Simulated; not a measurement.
## ThTl3, space group Pm-3m: a band structure, step by step

Program: the Python package of the program (0.2.0).

Run as a notebook:

```python
from pathlib import Path
import warnings

import dft as az
import matplotlib.pyplot as plt
import numpy as np
from pymatgen.core import Structure
```

```python
warnings.simplefilter('ignore', az.DeckWarning)
```

```python
lattice = az.Lattice.of(
    [4.748, 0.0, 0.0],
    [0.0, 4.748, 0.0],
    [0.0, 0.0, 4.748],
)
sites = [
    ('Th', [0.0, 0.0, 0.0]),
    ('Tl', [0.0, 0.5, 0.5]),
    ('Tl', [0.5, 0.0, 0.5]),
    ('Tl', [0.5, 0.5, 0.0]),
]
cell = az.Crystal(lattice=lattice)
for symbol, position in sites:
    cell = cell.atom(symbol, position)
```

```python
# vertices of the path, as fractions of the reciprocal vectors
path = [
    ('G', (0.0, 0.0, 0.0)),
    ('X', (0.0, 0.5, 0.0)),
    ('M', (0.5, 0.5, 0.0)),
    ('G', (0.0, 0.0, 0.0)),
    ('R', (0.5, 0.5, 0.5)),
    ('X', (0.0, 0.5, 0.0)),
]
job = (
    cell.calculation()
    .kpoints(5, center='monkhorst-pack')
    .occupations('Marzari-Vanderbilt', width=150 * az.meV)
    .accuracy('low')
    .functional('lda')
    .pseudopotentials('paw')
    .scf(tolerance=1e-05)
    .basis(28 * az.Ry)
    .band_structure([point for _, point in path], intervals=8)
    .scf(extra_bands=6)
    .density()
    .potential()
    .electron_localization_function()
    .output_files(volumetric_format='npy')
)
with warnings.catch_warnings(record=True) as caught:
    warnings.simplefilter('always')
    done = job.run()
print('warnings raised:', sorted(w.category.__name__ for w in caught) or 'none')
r = done.report
```

    warnings raised: ['DeckWarning']

```python
r['n_electrons']
```

    51.0

```python
r['published_state_doubts']
```

    []

```python
print('%-22s %14.5f eV' % ('F = E - TS', r['free_energy_ev']))
print('%-22s %14.5f eV' % ('E', r['internal_energy_ev']))
print('%-22s %14.5f eV' % ('Harris-Foulkes', r['harris_foulkes_ev']))
print('%-22s %14.5f eV' % ('Fermi level', r['fermi_energy_ev']))

final = Structure(done.lattice.cell_ang, [s.symbol for s in done.lattice.sites], [s.position_frac for s in done.lattice.sites])
distances = np.array([n.nn_distance for shell in final.get_all_neighbors(5.0) for n in shell])
values, counts = np.unique(distances.round(2), return_counts=True)
print('distance (A)  neighbours per atom')
for value, count in list(zip(values, counts))[:14]:
    print(f'{value:10.2f} {count / len(final):10.2f}')
```

    F = E - TS               -46313.20138 eV
    E                        -46313.18534 eV
    Harris-Foulkes           -46313.20139 eV
    Fermi level                  13.26356 eV
    distance (A)  neighbours per atom
          3.36      12.00
          4.75       6.00

```python
folder = Path(done.write_results('fields'))
print('densities in e/A^3, potentials in eV, ELF without unit')
for name in sorted(p.name for p in folder.glob('*.npy')):
    field = np.load(folder / name)
    print(f'{name:16s} {str(field.shape):16s} min {field.min():10.4f}  mean {field.mean():10.4f}  max {field.max():10.4f}')
```

    densities in e/A^3, potentials in eV, ELF without unit
    elf.npy          (32, 32, 32)     min     0.0000  mean     0.2881  max     0.8306
    rho.npy          (32, 32, 32)     min     0.0398  mean     0.4765  max     9.1366
    v_es.npy         (32, 32, 32)     min   -84.8455  mean     5.7107  max    16.2955
    v_tot.npy        (32, 32, 32)     min  -129.0239  mean    -5.5859  max    10.3313

```python
bands = done.band_structure()
fermi = bands.fermi_energy_ev
print(f'zero of the bands: {fermi:.3f} eV, the Fermi level found on the SCF mesh')
reciprocal = 2 * np.pi * np.linalg.inv(done.lattice.cell_ang).T
steps = np.linalg.norm(np.diff(bands.kpoints_frac @ reciprocal, axis=0), axis=1)
distance = np.concatenate([[0], np.cumsum(steps)])
fig, ax = plt.subplots(figsize=(5, 4))
for channel, colour in zip(bands.channels, ('C0', 'C3')):
    ax.plot(distance, channel.eigenvalues_ev - fermi, colour, lw=1)
ax.set_xticks(distance[::8], [label for label, _ in path])
ax.set(ylim=(-6, 6), ylabel='E - E_F (eV)', xlim=(0, distance[-1]))
ax.grid(axis='x')
fig.savefig('bands.png', dpi=100)
first = bands.channels[0].eigenvalues_ev - fermi
near = np.argsort(np.abs(first.mean(axis=0)))[:4]
for band in sorted(near):
    print(f'band {band + 1}: {first[:, band].min():.3f} to {first[:, band].max():.3f} eV')
```

    zero of the bands: 13.264 eV, the Fermi level found on the SCF mesh
    band 25: -1.669 to -0.357 eV
    band 26: -1.555 to 0.798 eV
    band 27: -0.071 to 1.343 eV
    band 28: 0.465 to 1.343 eV

What to keep in mind:
- The settings weren't tested for convergence.
- The cutoff lies under the one recommended for these potentials.
- The computed bands are complete only to about 1.5 eV above the Fermi level.
- For a metal this k-point mesh is coarse: on a finer one energies can move by several to tens of meV an atom and pressures by half a GPa or more, differences at one mesh by less.
- The zero of the levels is a convention of the potentials, so an absolute Fermi energy is no work function.
- The fields are valence quantities on the plane-wave grid; their values near the nuclei depend on the potentials.
- The starting cell is as deposited in a crystallographic database; the results hold for this polymorph, which needn't be the stable one.
- Levels are Kohn-Sham eigenvalues on this mesh, without spin-orbit coupling.
- The script silences the warnings on its input, which a real study should read.
- Hardware and time: 5.4 s on 1 thread of Arm Neoverse V1, with other jobs on the host, peak memory 0.45 GiB.
